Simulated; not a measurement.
# Cd3P2: a trial structure relaxed

Where does Cd3P2 go from the start given, structure reported for this formula (Pn-3m, No. 224)?

Method: DFT PBE, scalar-relativistic, plane waves, PAW.

**1. The structure to begin with**

The structure is cubic, space group Pn-3m (No. 224). Conventional cell: a = 6.060 Å, b = 6.060 Å, c = 6.060 Å, α = 90.00°, β = 90.00°, γ = 90.00°. Around Cd (site symmetry -42m) lie 4 P at 2.62 Å. Around P (site symmetry -3m) lie 6 Cd at 2.62 Å.

Coordinates:

```
CELL_PARAMETERS angstrom
6.06000 0.00000 0.00000
0.00000 6.06000 0.00000
0.00000 0.00000 6.06000
ATOMIC_POSITIONS crystal
Cd 0.00000 0.50000 0.50000
Cd 0.00000 0.50000 0.00000
Cd 0.50000 0.00000 0.50000
Cd 0.00000 0.00000 0.50000
Cd 0.50000 0.00000 0.00000
Cd 0.50000 0.50000 0.00000
P 0.25000 0.25000 0.25000
P 0.25000 0.75000 0.75000
P 0.75000 0.75000 0.25000
P 0.75000 0.25000 0.75000
```

**2. A first look at the start**

input.yaml

```yaml
crystal:
  lattice:
    - [6.06, 0.0, 0.0]
    - [0.0, 6.06, 0.0]
    - [0.0, 0.0, 6.06]
  atoms:
    - { symbol: Cd, position: [0.0, 0.5, 0.5] }
    - { symbol: Cd, position: [0.0, 0.5, 0.0] }
    - { symbol: Cd, position: [0.5, 0.0, 0.5] }
    - { symbol: Cd, position: [0.0, 0.0, 0.5] }
    - { symbol: Cd, position: [0.5, 0.0, 0.0] }
    - { symbol: Cd, position: [0.5, 0.5, 0.0] }
    - { symbol: P, position: [0.25, 0.25, 0.25] }
    - { symbol: P, position: [0.25, 0.75, 0.75] }
    - { symbol: P, position: [0.75, 0.75, 0.25] }
    - { symbol: P, position: [0.75, 0.25, 0.75] }
basis:
  ecutwfc: 420
kpoints:
  mp_grid: { grid: [4, 4, 4] }
hamiltonian:
  xc: pbe
scf:
  occupations: { method: gaussian, width: 0.1 }
  lower_state_search: "off"
output:
  forces: true
  stress: true
  eigenvalues: true
```

Run with:

```console
$ dft run input.yaml --threads 1 --pin off --max-ram 2560MiB --backend cpu --events-out ev --progress --plain --runs-dir out
```

Log, shortened:

```text
Warning: RAYON_NUM_THREADS=1 ignored (pool sized by the plan → 1); use --threads N
[...]
Pseudopotentials: kind: paw
Pseudopotential: Cd, paw, valence charge 20, recommended cutoff 420 eV (normal), Cd.paw
Pseudopotential: P, paw, valence charge 5, recommended cutoff 420 eV (normal), P.paw
Functional definition: PBE
[...]
Crystal: 10 atoms, lattice volume = 222.545 Å³
Basis set: ecut = 420 eV, 4385 PW (Γ), exchange–correlation on 90×90×90 points (8 copies of the dense FFT grid, shifted against one another)
Bands: 84, of which v1, the nominal top of the filled ones, is band 70 counted from 1 (69 counted from 0)
Symmetry: 48 space group operations
Space group: Pn-3m (ITA 224), of the structure as read, at distance tolerance 6.1e-5 Å
k-points: 10 of 64
[...]
SCF iter   1: F=—  HF=-52547.902077 eV  |F-HF|=—  |Δ(HF+E_count)|=         —  Δρ=1.95e-3  dr2=9.92e-3  ethr=1.77e-3  ⟨swp⟩=7.1  Hψ=3570  notcnv=0  defer=3
[...]
SCF iter   6: F=-52547.901129 eV  HF=-52547.901129 eV  |F-HF|=7.15e-8  |Δ(HF+E_count)|=   2.71e-7  Δρ=7.51e-6  dr2=9.08e-8  ethr=7.14e-11  ⟨swp⟩=8.4  Hψ=3961  notcnv=0
[...]
SCF converged after 6 iterations
Free energy (F): -52547.901129 eV
[...]
E sigma→0 (E₀):  -52547.896649 eV
Entropy (-TS):   -0.008960 eV (-0.896 meV/atom)
Fermi energy:    10.380903 eV
[...]
--- Forces (eV/Å), atoms counted from 1 ---
  atom   1  Cd     0.00000000    -0.00000000    -0.00000000
  atom   2  Cd    -0.00000000     0.00000000    -0.00000000
  atom   3  Cd    -0.00000000     0.00000000     0.00000000
  atom   4  Cd     0.00000000    -0.00000000     0.00000000
  atom   5  Cd     0.00000000    -0.00000000     0.00000000
  atom   6  Cd     0.00000000    -0.00000000     0.00000000
  atom   7  P     -0.00000000     0.00000000    -0.00000000
  atom   8  P      0.00000000    -0.00000000    -0.00000000
[...]
--- Stress (GPa, compression-positive) ---
        6.461320       0.000000       0.000000
        0.000000       6.461320      -0.000000
        0.000000      -0.000000       6.461320
  P = ⅓ Tr σ = 6.4613 GPa (64.613 kbar)
--- Band table (eV; the first three rows and the last of 10) ---
[...]
```

Wall time 14 s (1 thread of Arm Neoverse V1, shared host); peak memory 0.5 GiB.

From the probe: pressure 6.5 GPa, largest force 0.00 eV/Å, gap on this mesh none (metal). Stress or forces are large, so a loose relaxation on a coarse mesh comes first.

**3. Coarse relaxation**

input.yaml: that of step 2 with these lines changed.

```diff
@@ -29 +29,6 @@
   eigenvalues: true
+relax:
+  adjacent_minimum: "off"
+  f_tol: 0.04
+  max_steps: 70
+  cell: { stress_tol: 0.4 }
```

Run with:

```console
$ dft run input.yaml --threads 1 --pin off --max-ram 2560MiB --backend cpu --events-out ev --progress --plain --runs-dir out
```

Log:

```text
Warning: RAYON_NUM_THREADS=1 ignored (pool sized by the plan → 1); use --threads N
Engine: dft, aarch64-unknown-linux-gnu
[... 4 set-up lines as earlier in the session ...]
  parameter kappa = 0.804
  parameter beta = 0.06672455060314922
  exchange = pbe_x(kappa = kappa, mu = beta*pi^2/3)
  correlation = pbe_c(beta = beta)
Crystal: 10 atoms, lattice volume = 222.545 Å³
Basis set: ecut = 420 eV, 4385 PW (Γ), exchange–correlation on 90×90×90 points (8 copies of the dense FFT grid, shifted against one another)
Bands: 84, of which v1, the nominal top of the filled ones, is band 70 counted from 1 (69 counted from 0)
[... 2 set-up lines as earlier in the session ...]
k-points: 10 of 64
Non-local potential: Cd, projectors of the file, l = 0: 3, l = 1: 2, l = 2: 2, l = 3: 1
Non-local potential: P, projectors of the file, l = 0: 2, l = 1: 2, l = 2: 2
PAW form: soft (Blöchl's): semilocal exchange-correlation on the pseudo side does not see the compensation charge
PAW one-centre angular grid: Cd, 590 points (default); XC on 64 Gauss nodes
PAW one-centre angular grid: P, 110 points (default); XC on 64 Gauss nodes
Initial density: superposition of atomic densities (neutral atoms: chi_scale 0, normalization atom), corrected by the library's trained network
Initial wavefunctions: pseudopotential atomic-orbital guess
Functional: x = pbe(κ = 0.804, μ = 0.2195149727645171), c = pbe(β = 0.06672455060314922)
SCF iter   1: F=—  HF=-52547.902077 eV  |F-HF|=—  |Δ(HF+E_count)|=         —  Δρ=1.95e-3  dr2=9.92e-3  ethr=1.77e-3  ⟨swp⟩=7.1  Hψ=3570  notcnv=0  defer=3
preconditioner: auto → LDOS  [insulator: Δε(μ)=0.167 eV  Ē_g=11.238 eV  σ=0.100 eV  W_gap=0.52  n_scr=56 (ndim 8)  ℏωp=23.9 eV  f_vac=0.099  D(μ)=1.76/eV (n_scr^D=6)  ε∞_Penn≈5.5  β→1.0]
SCF iter   2: F=—  HF=-52547.901658 eV  |F-HF|=—  |Δ(HF+E_count)|=   4.20e-4  Δρ=7.19e-4  dr2=1.46e-3  ethr=7.09e-6  ⟨swp⟩=2.7  Hψ=1448  notcnv=0  defer=11
SCF iter   3: F=—  HF=-52547.901201 eV  |F-HF|=—  |Δ(HF+E_count)|=   4.57e-4  Δρ=1.30e-4  dr2=3.54e-5  ethr=1.04e-6  ⟨swp⟩=2.0  Hψ=1225  notcnv=0  defer=11
SCF iter   4: F=—  HF=-52547.901133 eV  |F-HF|=—  |Δ(HF+E_count)|=   6.80e-5  Δρ=9.14e-5  dr2=1.35e-5  ethr=2.53e-8  ⟨swp⟩=2.1  Hψ=1466  notcnv=0  defer=11
SCF iter   5: F=—  HF=-52547.901130 eV  |F-HF|=—  |Δ(HF+E_count)|=   3.52e-6  Δρ=2.39e-5  dr2=1.30e-6  ethr=9.67e-9  ⟨swp⟩=2.1  Hψ=1146  notcnv=0  defer=11
SCF iter   6: F=-52547.901129 eV  HF=-52547.901129 eV  |F-HF|=7.09e-8  |Δ(HF+E_count)|=   2.72e-7  Δρ=7.46e-6  dr2=8.96e-8  ethr=7.14e-11  ⟨swp⟩=9.9  Hψ=4556  notcnv=0
SCF 1 converged in 6 iterations: F = -52547.901129 eV  dr2 = 8.96e-8
relax step   1: F+E_penalty+E_count = -52547.90112929 eV  Δ(F+E_penalty+E_count) = +0.000e0 eV  max|allowed force component| = 1.237e-17 eV/Å  Δτ_max = 0.0000 Å  P = +6.461 GPa  Ω = 222.545 Å³  (6 SCF iters, dr2 threshold 1.00e-7 eV, accepted)
Crystal: 10 atoms, lattice volume = 249.995 Å³
Basis set: ecut = 420 eV, 4945 PW (Γ), exchange–correlation on 90×90×90 points (8 copies of the dense FFT grid, shifted against one another)
Initial density: handed on by an earlier stage of this run
Initial wavefunctions: those handed on with the density
iter 1 solved again at ethr=1.31e-4 eV; its pass at ethr=3.10e-3 eV (dr2=1.83e-1 eV) is discarded
SCF iter   1: F=—  HF=-52548.339033 eV  |F-HF|=—  |Δ(HF+E_count)|=         —  Δρ=5.99e-3  dr2=1.86e-1  ethr=1.31e-4  ⟨swp⟩=2.6  Hψ=4226  notcnv=0
preconditioner: auto → LDOS  [insulator: Δε(μ)=0.196 eV  Ē_g=10.829 eV  σ=0.100 eV  W_gap=0.73  n_scr=80 (ndim 8)  ℏωp=22.5 eV  f_vac=0.126  D(μ)=1.79/eV (n_scr^D=6)  ε∞_Penn≈5.3  β→1.0]
SCF iter   2: F=—  HF=-52548.327374 eV  |F-HF|=—  |Δ(HF+E_count)|=   1.17e-2  Δρ=5.83e-3  dr2=1.35e-1  ethr=1.31e-4  ⟨swp⟩=2.3  Hψ=1445  notcnv=0
SCF iter   3: F=—  HF=-52548.286716 eV  |F-HF|=—  |Δ(HF+E_count)|=   4.07e-2  Δρ=7.37e-4  dr2=1.18e-3  ethr=9.61e-5  ⟨swp⟩=2.0  Hψ=1448  notcnv=0  defer=49
SCF iter   4: F=—  HF=-52548.286477 eV  |F-HF|=—  |Δ(HF+E_count)|=   2.39e-4  Δρ=1.88e-4  dr2=7.92e-5  ethr=8.42e-7  ⟨swp⟩=2.6  Hψ=1307  notcnv=0  defer=49
SCF iter   5: F=—  HF=-52548.286391 eV  |F-HF|=—  |Δ(HF+E_count)|=   8.59e-5  Δρ=2.03e-5  dr2=1.05e-6  ethr=5.66e-8  ⟨swp⟩=2.0  Hψ=1230  notcnv=0  defer=49
SCF iter   6: F=-52548.286392 eV  HF=-52548.286392 eV  |F-HF|=1.89e-8  |Δ(HF+E_count)|=   1.40e-6  Δρ=2.77e-6  dr2=2.85e-8  ethr=7.14e-10  ⟨swp⟩=10.9  Hψ=3839  notcnv=0
SCF 2 converged in 6 iterations: F = -52548.286392 eV  dr2 = 2.85e-8
relax step   2: F+E_penalty+E_count = -52548.28639230 eV  Δ(F+E_penalty+E_count) = -3.853e-1 eV  max|allowed force component| = 4.001e-17 eV/Å  Δτ_max = 0.0000 Å  P = -1.056 GPa  Ω = 249.995 Å³  energy of the carried Pulay correction = -8.004e-3 eV  (6 SCF iters, dr2 threshold 1.00e-6 eV, accepted)
Crystal: 10 atoms, lattice volume = 245.738 Å³
Basis set: ecut = 420 eV, 4801 PW (Γ), exchange–correlation on 90×90×90 points (8 copies of the dense FFT grid, shifted against one another)
iter 1 solved again at ethr=2.29e-6 eV; its pass at ethr=3.10e-3 eV (dr2=3.20e-3 eV) is discarded
SCF iter   1: F=—  HF=-52548.305256 eV  |F-HF|=—  |Δ(HF+E_count)|=         —  Δρ=7.92e-4  dr2=3.22e-3  ethr=2.29e-6  ⟨swp⟩=2.8  Hψ=3493  notcnv=0
preconditioner: auto → LDOS  [insulator: Δε(μ)=0.194 eV  Ē_g=10.784 eV  σ=0.100 eV  W_gap=0.75  n_scr=80 (ndim 8)  ℏωp=22.7 eV  f_vac=0.113  D(μ)=1.90/eV (n_scr^D=6)  ε∞_Penn≈5.4  β→1.0]
SCF iter   2: F=—  HF=-52548.304869 eV  |F-HF|=—  |Δ(HF+E_count)|=   3.87e-4  Δρ=6.73e-4  dr2=1.64e-3  ethr=2.29e-6  ⟨swp⟩=2.0  Hψ=1313  notcnv=0
SCF iter   3: F=—  HF=-52548.304369 eV  |F-HF|=—  |Δ(HF+E_count)|=   5.00e-4  Δρ=1.10e-4  dr2=2.14e-5  ethr=1.17e-6  ⟨swp⟩=2.0  Hψ=1263  notcnv=0
SCF iter   4: F=—  HF=-52548.304259 eV  |F-HF|=—  |Δ(HF+E_count)|=   1.10e-4  Δρ=2.40e-5  dr2=1.21e-6  ethr=1.53e-8  ⟨swp⟩=2.7  Hψ=1748  notcnv=0
SCF iter   5: F=-52548.304259 eV  HF=-52548.304259 eV  |F-HF|=1.18e-8  |Δ(HF+E_count)|=   9.77e-8  Δρ=3.34e-6  dr2=2.45e-8  ethr=7.14e-10  ⟨swp⟩=7.5  Hψ=3539  notcnv=0
SCF 3 converged in 5 iterations: F = -52548.304259 eV  dr2 = 2.45e-8
relax step   3: F+E_penalty+E_count = -52548.30425882 eV  Δ(F+E_penalty+E_count) = -1.787e-2 eV  max|allowed force component| = 4.418e-17 eV/Å  Δτ_max = 0.0000 Å  P = -0.186 GPa  Ω = 245.738 Å³  energy of the carried Pulay correction = -6.824e-3 eV  (5 SCF iters, dr2 threshold 1.00e-6 eV, accepted)
Initial wavefunctions: pseudopotential atomic-orbital guess (no wavefunctions were taken with the density)
iter 1 solved again at ethr=1.54e-7 eV; its pass at ethr=3.10e-3 eV (dr2=2.16e-4 eV) is discarded
SCF iter   1: F=—  HF=-52548.310849 eV  |F-HF|=—  |Δ(HF+E_count)|=         —  Δρ=2.01e-4  dr2=1.70e-5  ethr=1.54e-7  ⟨swp⟩=4.0  Hψ=5522  notcnv=0
preconditioner: auto → LDOS  [insulator: Δε(μ)=0.194 eV  Ē_g=10.797 eV  σ=0.100 eV  W_gap=0.74  n_scr=80 (ndim 8)  ℏωp=22.7 eV  f_vac=0.114  D(μ)=1.88/eV (n_scr^D=6)  ε∞_Penn≈5.4  β→1.0]
SCF iter   2: F=—  HF=-52548.310892 eV  |F-HF|=—  |Δ(HF+E_count)|=   4.36e-5  Δρ=9.63e-5  dr2=1.35e-5  ethr=1.21e-8  ⟨swp⟩=2.0  Hψ=1556  notcnv=0
SCF iter   3: F=—  HF=-52548.310880 eV  |F-HF|=—  |Δ(HF+E_count)|=   1.16e-5  Δρ=3.48e-5  dr2=2.01e-6  ethr=9.65e-9  ⟨swp⟩=2.0  Hψ=1535  notcnv=0
SCF iter   4: F=—  HF=-52548.310777 eV  |F-HF|=—  |Δ(HF+E_count)|=   1.03e-4  Δρ=7.50e-6  dr2=9.06e-8  ethr=1.44e-9  ⟨swp⟩=2.1  Hψ=1335  notcnv=0
SCF iter   5: F=-52548.310777 eV  HF=-52548.310777 eV  |F-HF|=1.30e-9  |Δ(HF+E_count)|=   2.71e-8  Δρ=8.84e-7  dr2=1.42e-9  ethr=4.57e-12  ⟨swp⟩=6.1  Hψ=4060  notcnv=0
SCF 4 converged in 5 iterations: F = -52548.310777 eV  dr2 = 1.42e-9
relax step   4: F+E_penalty+E_count = -52548.31077735 eV  Δ(F+E_penalty+E_count) = -6.519e-3 eV  max|allowed force component| = 4.649e-17 eV/Å  Δτ_max = 0.0000 Å  P = -0.187 GPa  Ω = 245.738 Å³  stress off target by 1.87e-1 GPa  SCF on the basis re-selected at this cell (its energy is not comparable with the rows above)  (5 SCF iters)
basis re-selected at this cell: Δ(F+E_penalty+E_count) = -6.519e-3 eV, ΔP = -0.002 GPa vs the last step (what re-selecting the basis moved, of the pressure what is left beyond the Pulay correction that the steps carried, after the strain that the cell walked since its last selection, with what the two solves' SCF thresholds leave and, on support functions, any second-order correction that the steps lacked; it is no measure of the basis error at this ecutwfc). This SCF's stress stands 1.87e-1 GPa from its target on what of the cell is left free (relax.cell.stress_tol is 4.00e-1 GPa) and its largest allowed force component is 4.65e-17 eV/Å (relax.f_tol is 4.00e-2 eV/Å): within both
SCF converged after 5 iterations
Free energy (F): -52548.310777 eV
Harris-Foulkes:  -52548.310777 eV  (|F-HF|=1.30e-9)
Internal energy: -52548.301366 eV  (E = F + TS)
E sigma→0 (E₀):  -52548.306072 eV
Entropy (-TS):   -0.009412 eV (-0.941 meV/atom)
Fermi energy:    8.861477 eV
--- Per-component energies (eV) ---
  E_band       = -2945.543506
  E_kinetic    = 3301.393972
  E_local      = -23634.058462  (includes V_loc(G=0)·N_el)
  E_nonlocal   = 333.491466
  E_hartree    = 10944.784457
  E_xc         = -1303.243562
  E_vxc        = -1568.707913  (∫ρ·V_xc dr)
  E_paw        = -26774.494449  (= ΣΔE_a)
  E_vpaw       = -3267.238774  (= ΣTr[D̂ρ^β])
  E_aug_tail   = 0.000089  (compensation charges beyond the density's cutoff)
  E_ewald      = -15416.174876
  E_smearing   = -0.009412  (= −TS)
  E_closure    = -0.000000  (closes the sum)
  Σ components = -52548.310777   (vs F -52548.310777, Δ=0.00e0)
--- Forces (eV/Å), atoms counted from 1 ---
  atom   1  Cd     0.00000000     0.00000000     0.00000000
  atom   2  Cd    -0.00000000    -0.00000000    -0.00000000
  atom   3  Cd     0.00000000     0.00000000     0.00000000
  atom   4  Cd    -0.00000000     0.00000000    -0.00000000
  atom   5  Cd    -0.00000000    -0.00000000    -0.00000000
  atom   6  Cd     0.00000000    -0.00000000     0.00000000
  atom   7  P     -0.00000000     0.00000000    -0.00000000
  atom   8  P     -0.00000000    -0.00000000     0.00000000
  atom   9  P     -0.00000000     0.00000000     0.00000000
  atom  10  P     -0.00000000    -0.00000000     0.00000000
  max |Σ_I F_I| component: 3.47e-18 eV/Å
--- Stress (GPa, compression-positive) ---
       -0.187309      -0.000000       0.000000
        0.000000      -0.187309       0.000000
        0.000000       0.000000      -0.187309
  P = ⅓ Tr σ = -0.1873 GPa (-1.873 kbar)
--- Band table (eV; the first three rows and the last of 10) ---
  k-point 0: bands = ["-93.8136", "-93.8131", "-93.8131", "-93.8122", "-93.8122", "-93.8118", "-54.9063", "-54.9063", "-54.9063", "-54.9063", "-54.9063", "-54.9063", "-54.8877", "-54.8877", "-54.8877", "-54.8877", "-54.8877", "-54.8877", "-54.8296", "-54.8296", "-54.8296", "-54.8296", "-54.8296", "-54.8296", "-2.1889", "-1.6922", "-1.6922", "-1.6922", "-0.3626", "-0.3351", "-0.3351", "-0.2703", "-0.2703", "-0.2703", "-0.2302", "-0.2302", "0.1380", "0.1973", "0.1973", "0.1973", "0.3262", "0.3262", "0.3262", "0.3442", "0.4560", "0.4560", "0.4560", "0.4787", "0.4787", "0.4787", "0.5875", "0.5875", "0.6768", "0.6768", "0.8684", "1.1357", "1.1357", "1.1357", "3.5987", "3.5987", "5.9467", "5.9467", "5.9467", "6.2715", "7.1535", "7.1535", "7.1535", "8.1745", "8.7740", "8.7740", "9.0050", "9.0050", "9.0050", "10.1792", "10.1792", "10.1792", "12.7289", "12.7289", "12.7289", "13.7585", "14.6642", "15.0176", "15.0176", "16.6089"]
  k-point 1: bands = ["-93.8135", "-93.8132", "-93.8130", "-93.8124", "-93.8122", "-93.8119", "-54.9063", "-54.9063", "-54.9063", "-54.9063", "-54.9036", "-54.9036", "-54.8904", "-54.8904", "-54.8877", "-54.8877", "-54.8876", "-54.8876", "-54.8296", "-54.8296", "-54.8296", "-54.8296", "-54.8296", "-54.8296", "-2.0935", "-1.7388", "-1.6816", "-1.6816", "-0.3412", "-0.3340", "-0.3023", "-0.2386", "-0.2094", "-0.2094", "-0.1759", "-0.1079", "0.1101", "0.1101", "0.1771", "0.2103", "0.2996", "0.2996", "0.3114", "0.3492", "0.4313", "0.4313", "0.4405", "0.4435", "0.4435", "0.4791", "0.5276", "0.5678", "0.6000", "0.6825", "0.7798", "0.7863", "1.2633", "1.2633", "3.7621", "4.1284", "5.2064", "5.8976", "5.8976", "6.3484", "6.4169", "7.1290", "7.1290", "7.5689", "8.5671", "8.5671", "9.4152", "9.9282", "9.9727", "10.4380", "11.0275", "11.0275", "11.8776", "13.1929", "13.1929", "14.1224", "14.1495", "14.3954", "14.9978", "14.9978"]
  k-point 2: bands = ["-93.8133", "-93.8133", "-93.8127", "-93.8127", "-93.8120", "-93.8120", "-54.9063", "-54.9063", "-54.9063", "-54.9063", "-54.8970", "-54.8970", "-54.8970", "-54.8970", "-54.8877", "-54.8877", "-54.8876", "-54.8876", "-54.8296", "-54.8296", "-54.8296", "-54.8296", "-54.8296", "-54.8296", "-1.8907", "-1.8907", "-1.6708", "-1.6708", "-0.3332", "-0.3332", "-0.2662", "-0.2662", "-0.0967", "-0.0967", "-0.0148", "-0.0148", "0.1558", "0.1558", "0.1862", "0.1862", "0.2527", "0.2527", "0.2935", "0.2935", "0.3121", "0.3121", "0.4154", "0.4154", "0.4220", "0.4220", "0.4904", "0.4904", "0.5375", "0.5375", "0.7056", "0.7056", "1.3771", "1.3771", "4.2889", "4.2889", "5.1804", "5.1804", "5.7925", "5.7925", "6.8610", "6.8610", "7.3424", "7.3424", "8.0517", "8.0517", "10.3187", "10.3187", "11.0488", "11.0488", "12.1206", "12.1206", "12.7955", "12.7955", "12.8546", "12.8546", "13.8885", "13.8885", "13.9233", "13.9233"]
  k-point 9: bands = ["-93.8127", "-93.8127", "-93.8127", "-93.8127", "-93.8127", "-93.8127", "-54.8971", "-54.8971", "-54.8971", "-54.8970", "-54.8970", "-54.8970", "-54.8970", "-54.8970", "-54.8970", "-54.8969", "-54.8969", "-54.8969", "-54.8298", "-54.8296", "-54.8296", "-54.8296", "-54.8295", "-54.8295", "-1.7402", "-1.7319", "-1.7319", "-1.7319", "-0.0535", "-0.0535", "-0.0535", "-0.0167", "-0.0167", "0.1309", "0.1309", "0.1309", "0.1838", "0.1879", "0.1879", "0.1879", "0.1932", "0.1932", "0.2425", "0.2425", "0.2425", "0.2843", "0.2843", "0.2843", "0.3171", "0.3171", "0.3171", "0.3234", "0.3234", "0.3234", "0.9448", "0.9448", "0.9448", "1.4469", "3.1125", "3.1125", "3.1125", "5.7163", "7.7575", "7.7575", "7.7905", "7.7905", "7.7905", "8.4239", "8.4239", "8.4239", "8.6727", "8.6727", "8.6727", "12.2816", "12.2816", "12.2816", "12.6590", "12.6590", "13.0375", "14.4284", "14.4284", "14.4284", "14.6967", "14.6967"]
--- Relaxed structure (3 steps of the walk, 3 accepted, 1 SCFs on fresh bases) ---
  F+E_penalty+E_count = -52548.31077735 eV   max|allowed force component| = 4.649e-17 eV/Å   (the final SCF, on the basis selected at the relaxed cell)
  cell:  # Å, volume = 245.7380 Å³
    - [6.263601023236135, 7.19013845904568e-33, 0.0]
    - [1.5407439555097885e-33, 6.263601023236135, 0.0]
    - [-1.0271626370065257e-33, 0.0, 6.263601023236137]
  atoms:
    - { symbol: Cd, position: [-1.624615438645766e-33, 0.5, 0.5] }
    - { symbol: Cd, position: [-2.331743182253291e-33, 0.5, 1.714068877618308e-33] }
    - { symbol: Cd, position: [0.5, 5.558326977622841e-34, 0.5] }
    - { symbol: Cd, position: [-2.659767402537803e-34, 7.041441346237874e-34, 0.5] }
    - { symbol: Cd, position: [0.5, -2.1750550872984023e-34, -1.4905175259963174e-33] }
    - { symbol: Cd, position: [0.5, 0.5, -1.1863673502741175e-34] }
    - { symbol: P, position: [0.25, 0.25, 0.25] }
    - { symbol: P, position: [0.25, 0.7500000000000001, 0.7499999999999999] }
    - { symbol: P, position: [0.7500000000000001, 0.7500000000000001, 0.25] }
    - { symbol: P, position: [0.7500000000000001, 0.25, 0.7499999999999999] }
```

Run time: 68 s. Hardware: 1 thread of Arm Neoverse V1, shared host; peak memory 0.54 GiB.

Step by step:

```csv
step,energy from step 1 (eV/cell),largest force component (eV/Å),pressure (GPa),volume (Å³)
1,0.0000,0.0000,6.46,222.55
2,-0.3853,0.0000,-1.06,249.99
3,-0.4031,0.0000,-0.19,245.74
4,-0.4096,0.0000,-0.19,245.74
```

Step 1 is the start. Step 4 repeats the geometry before it on a plane-wave basis chosen anew for that cell, so its energy need not be comparable with the rows above.

|  | before | after | change |
| --- | --- | --- | --- |
| a (Å) | 6.060 | 6.264 | +3.4 % |
| b (Å) | 6.060 | 6.264 | +3.4 % |
| c (Å) | 6.060 | 6.264 | +3.4 % |
| volume (Å³/atom) | 22.25 | 24.57 | +10.4 % |
| shortest distance (Å) | 2.624 | 2.712 | +3.4 % |
| space group (0.01 Å) | Pn-3m | Pn-3m | same |

Forces and stress were held to the start's 48 operations: a distortion of lower symmetry was not tested.

(Continued in part 2 of 2.)
